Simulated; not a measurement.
# C3H2F6: a spread of methods and bases, part 2 of 2

Gaussian basis; the settings change from run to run. The steps go on from the part before.

### Step 8. B2PLYP/def2-TZVPD

Set apart from the defaults: charge +1, multiplicity 2, atoms shaken by 0.08 Å, a grid of angular degree 47, a point charge of 1.00 e beside it.

in.yaml reads:

```yaml
crystal:
  periodic: [false, false, false]
  atoms:
    - {symbol: F, position_ang: [-1.628295, 0.149489, -1.660081]}
    - {symbol: C, position_ang: [-0.696505, 0.228202, -1.247463]}
    - {symbol: C, position_ang: [-0.496498, -0.454760, 0.172578]}
    - {symbol: F, position_ang: [-0.677877, -1.607057, 0.235597]}
    - {symbol: F, position_ang: [-1.295249, 0.273948, 1.015987]}
    - {symbol: C, position_ang: [1.020925, -0.079152, 0.791590]}
    - {symbol: F, position_ang: [1.065771, -0.580340, 2.141993]}
    - {symbol: F, position_ang: [1.168497, 1.234730, 1.072498]}
    - {symbol: F, position_ang: [1.981295, -0.604487, 0.176697]}
    - {symbol: H, position_ang: [0.193375, -0.223997, -1.721667]}
    - {symbol: H, position_ang: [-0.373628, 1.579969, -1.093843]}
basis:
  gaussian: {orbitals: def2-TZVPD, final_grid: {core_spheres: 20, valence_spheres: 16, degree: 47}, point_charges: [{charge: 1.00, position_ang: [5.366, 0.725, 0.099]}]}
total_charge: 1
magnetization: {spin_polarized: true, initial_magnetization: 1}
hamiltonian: {xc: {name: B2PLYP}}
```

Launch:

```bash
$ dft run in.yaml --threads 2 --pin off --events-out ev --progress --plain --max-ram 32768MiB --backend cuda --devices 0, --max-vram 18GiB
```

What it wrote:

```text
Functional definition: B2PLYP
  name "B2PLYP"
  cite "Grimme, J. Chem. Phys. 124, 034108 (2006) doi:10.1063/1.2148954"
  cite "Becke, Phys. Rev. A 38, 3098 (1988) doi:10.1103/PhysRevA.38.3098"
  cite "Lee, Yang & Parr, Phys. Rev. B 37, 785 (1988) doi:10.1103/PhysRevB.37.785"
  parameter a = 0.53
  parameter c = 0.27
  exchange = (1 - a)*b88_x + a*exact_x
  correlation = (1 - c)*lyp_c + c*(mp2_os + mp2_ss)
2436 factors; integrals over basis functions are off by at most 9.8e-4 eV
mean field evaluation 1: about -19396.7753 eV, gradient 5.1e1 eV
mean field evaluation 2: about -19396.9097 eV, gradient 5.1e1 eV
mean field evaluation 4: about -19404.0131 eV, gradient 6.7e0 eV
mean field evaluation 8: about -19404.2367 eV, gradient 1.0e0 eV
mean field evaluation 16: about -19404.3582 eV, gradient 4.5e-1 eV
mean field evaluation 32: about -19404.4148 eV, gradient 8.0e-2 eV
mean field -19404.41698878 eV, -713.0991715514 hartree, gradient 2.5e-6 eV, S^2 0.759643; 2 other end points of the search recorded, 0 dependent functions left out
9 core orbitals not correlated: weight in the atoms' cores, before any rotation towards them, 1.000 or more for the frozen orbitals, at most 0.000 for the correlated occupied ones
reference -19404.41716743 eV, -713.0991781166 hartree; 28, 27 occupied and 332, 333 virtual orbitals, 2436 factors
second order -63.56540576 eV of doubles, -0.00000000 eV of singles
Total energy: -19421.57982698 eV, -713.7298942220 hartree
```

It took 16 s on 1 × H100 (card shared with other runs) with 2 threads of AMD EPYC 7R13, shared host; peak host memory 2.1 GiB.

⟨S²⟩ 0.760.

### Step 9. rPW86-PBE/6-31G

Options: a grid of angular degree 11, D4 dispersion.

in.yaml reads:

```yaml
crystal:
  periodic: [false, false, false]
  atoms:
    - {symbol: F, position_ang: [-1.802975, 0.031829, -1.619712]}
    - {symbol: C, position_ang: [-0.554260, 0.293961, -1.135319]}
    - {symbol: C, position_ang: [-0.437123, -0.289055, 0.259983]}
    - {symbol: F, position_ang: [-0.643768, -1.618567, 0.233465]}
    - {symbol: F, position_ang: [-1.355321, 0.258577, 1.077398]}
    - {symbol: C, position_ang: [0.952991, -0.043909, 0.886376]}
    - {symbol: F, position_ang: [1.017390, -0.555395, 2.103967]}
    - {symbol: F, position_ang: [1.198138, 1.264140, 0.957266]}
    - {symbol: F, position_ang: [1.898675, -0.605886, 0.134473]}
    - {symbol: H, position_ang: [0.192355, -0.167358, -1.785938]}
    - {symbol: H, position_ang: [-0.400701, 1.374661, -1.091456]}
basis:
  gaussian: {orbitals: 6-31G, final_grid: {core_spheres: 5, valence_spheres: 4, degree: 11}}
hamiltonian: {xc: {name: rPW86-PBE}, dispersion: d4}
```

Launch:

```bash
$ dft run in.yaml --threads 2 --pin off --events-out ev --progress --plain --max-ram 32768MiB --backend cpu
```

What it wrote:

```text
Functional definition: rPW86-PBE
  name "rPW86-PBE"
  cite "Murray, Lee & Langreth, J. Chem. Theory Comput. 5, 2754 (2009) doi:10.1021/ct900365q"
  cite "Perdew, Burke & Ernzerhof, Phys. Rev. Lett. 77, 3865 (1996) doi:10.1103/PhysRevLett.77.3865"
  parent pbe
  exchange = rpw86_x
  correlation = pbe_c
1161 factors; their error is unknown
mean field evaluation 1: about -19467.2611 eV, gradient 5.4e1 eV
mean field evaluation 2: about -19458.6371 eV, gradient 9.3e1 eV
mean field evaluation 4: about -19471.9788 eV, gradient 3.2e0 eV
mean field evaluation 8: about -19472.0027 eV, gradient 1.3e-1 eV
mean field evaluation 16: about -19471.8878 eV, gradient 1.8e-4 eV
mean field -19471.88777548 eV, -715.5786772293 hartree, gradient 7.2e-5 eV, S^2 0.000000; 0 other end points of the search recorded, 0 dependent functions left out
reference -19471.88785995 eV, -715.5786803335 hartree; 37, 37 occupied and 48, 48 virtual orbitals, 1161 factors
Total energy: -19472.14541431 eV, -715.5881452818 hartree
```

It took 0.9 s on 2 threads of AMD EPYC 7R13, shared host.

### Step 10. PBE-QIDH/def2-SVPD

Options: high accuracy.

in.yaml: that of step 9 with these lines changed.

```diff
@@ -15,3 +15,4 @@
 basis:
-  gaussian: {orbitals: 6-31G, final_grid: {core_spheres: 5, valence_spheres: 4, degree: 11}}
-hamiltonian: {xc: {name: rPW86-PBE}, dispersion: d4}
+  gaussian: {orbitals: def2-SVPD}
+hamiltonian: {xc: {name: PBE-QIDH}}
+accuracy: high
```

Same command.

What it wrote:

```text
Functional definition: PBE-QIDH
  name "PBE-QIDH"
  cite "Brémond, Sancho-García, Pérez-Jiménez & Adamo, J. Chem. Phys. 141, 031101 (2014) doi:10.1063/1.4890314"
  cite "Perdew, Burke & Ernzerhof, Phys. Rev. Lett. 77, 3865 (1996) doi:10.1103/PhysRevLett.77.3865"
  parameter a = 3^(-1/3)
  parameter c = 1/3
  exchange = (1 - a)*pbe_x + a*exact_x
  correlation = (1 - c)*pbe_c + c*(mp2_os + mp2_ss)
4384 factors; integrals over basis functions are off by at most 3.5e-9 eV
mean field evaluation 1: about -19384.8446 eV, gradient 5.4e1 eV
mean field evaluation 2: about -19384.8461 eV, gradient 5.4e1 eV
mean field evaluation 4: about -19389.6213 eV, gradient 3.5e0 eV
mean field evaluation 8: about -19389.6521 eV, gradient 8.5e-2 eV
mean field evaluation 16: about -19389.6521 eV, gradient 8.4e-6 eV
mean field -19389.65213651 eV, -712.5565732384 hartree, gradient 9.1e-8 eV, S^2 0.000000; 0 other end points of the search recorded, 0 dependent functions left out
9 core orbitals not correlated: weight in the atoms' cores, before any rotation towards them, 1.000 or more for the frozen orbitals, at most 0.000 for the correlated occupied ones
reference -19389.65213783 eV, -712.5565732870 hartree; 28, 28 occupied and 177, 177 virtual orbitals, 4384 factors
second order -47.71912589 eV of doubles, -0.00000000 eV of singles
Total energy: -19405.55851313 eV, -713.1411217974 hartree
```

Wall time 32 s (2 threads of AMD EPYC 7R13, shared host); peak memory 1.7 GiB.

### Step 11. The runs in one table

| level | charge | multiplicity | geometry | functions | energy (eV) | time |
| --- | --- | --- | --- | --- | --- | --- |
| wB97/cc-pVTZ | 0 | 1 | relaxed | 298 | -19449.440 | 9 s |
| wB97X/cc-pVDZ | -1 | 2 | relaxed | 136 | -19437.401 | 19 s |
| LC-wPBE/cc-pVDZ | 0 | 1 | relaxed, point charge | 136 | -19434.647 | 2.9 s |
| SVWN5/6-31G* | 0 | 1 | shaken | 139 | -19311.494 | 4.3 s |
| wB97M-V/STO-3G | 0 | 3 | relaxed | 47 | -19159.317 | 20 s |
| BHLYP/pcseg-2 | 0 | 1 | relaxed | 298 | -19444.929 | 12 s |
| B2PLYP/def2-TZVPD | 1 | 2 | shaken, point charge | 369 | -19421.580 | 16 s |
| rPW86-PBE/6-31G | 0 | 1 | relaxed | 85 | -19472.145 | 0.9 s |
| PBE-QIDH/def2-SVPD | 0 | 1 | relaxed | 214 | -19405.559 | 32 s |

### Step 12. Outcome

This closing draws on all 2 parts.

| quantity | value |
| --- | --- |
| runs | 9 |
| quickest | rPW86-PBE/6-31G, 0.9 s |
| slowest | PBE-QIDH/def2-SVPD, 32 s |
| spread of total energies, same state and geometry | 66.6 eV |
| dipole, same state and geometry | 1.90 to 2.13 D |

Run time spans a factor of 36, from rPW86-PBE/6-31G to PBE-QIDH/def2-SVPD. The jobs differ in tasks and options as well as level. At the PBE0-D4/def2-TZVP geometry and in the same state, runs without warnings or point charges leave forces up to 0.59 eV/Å (BHLYP/pcseg-2).
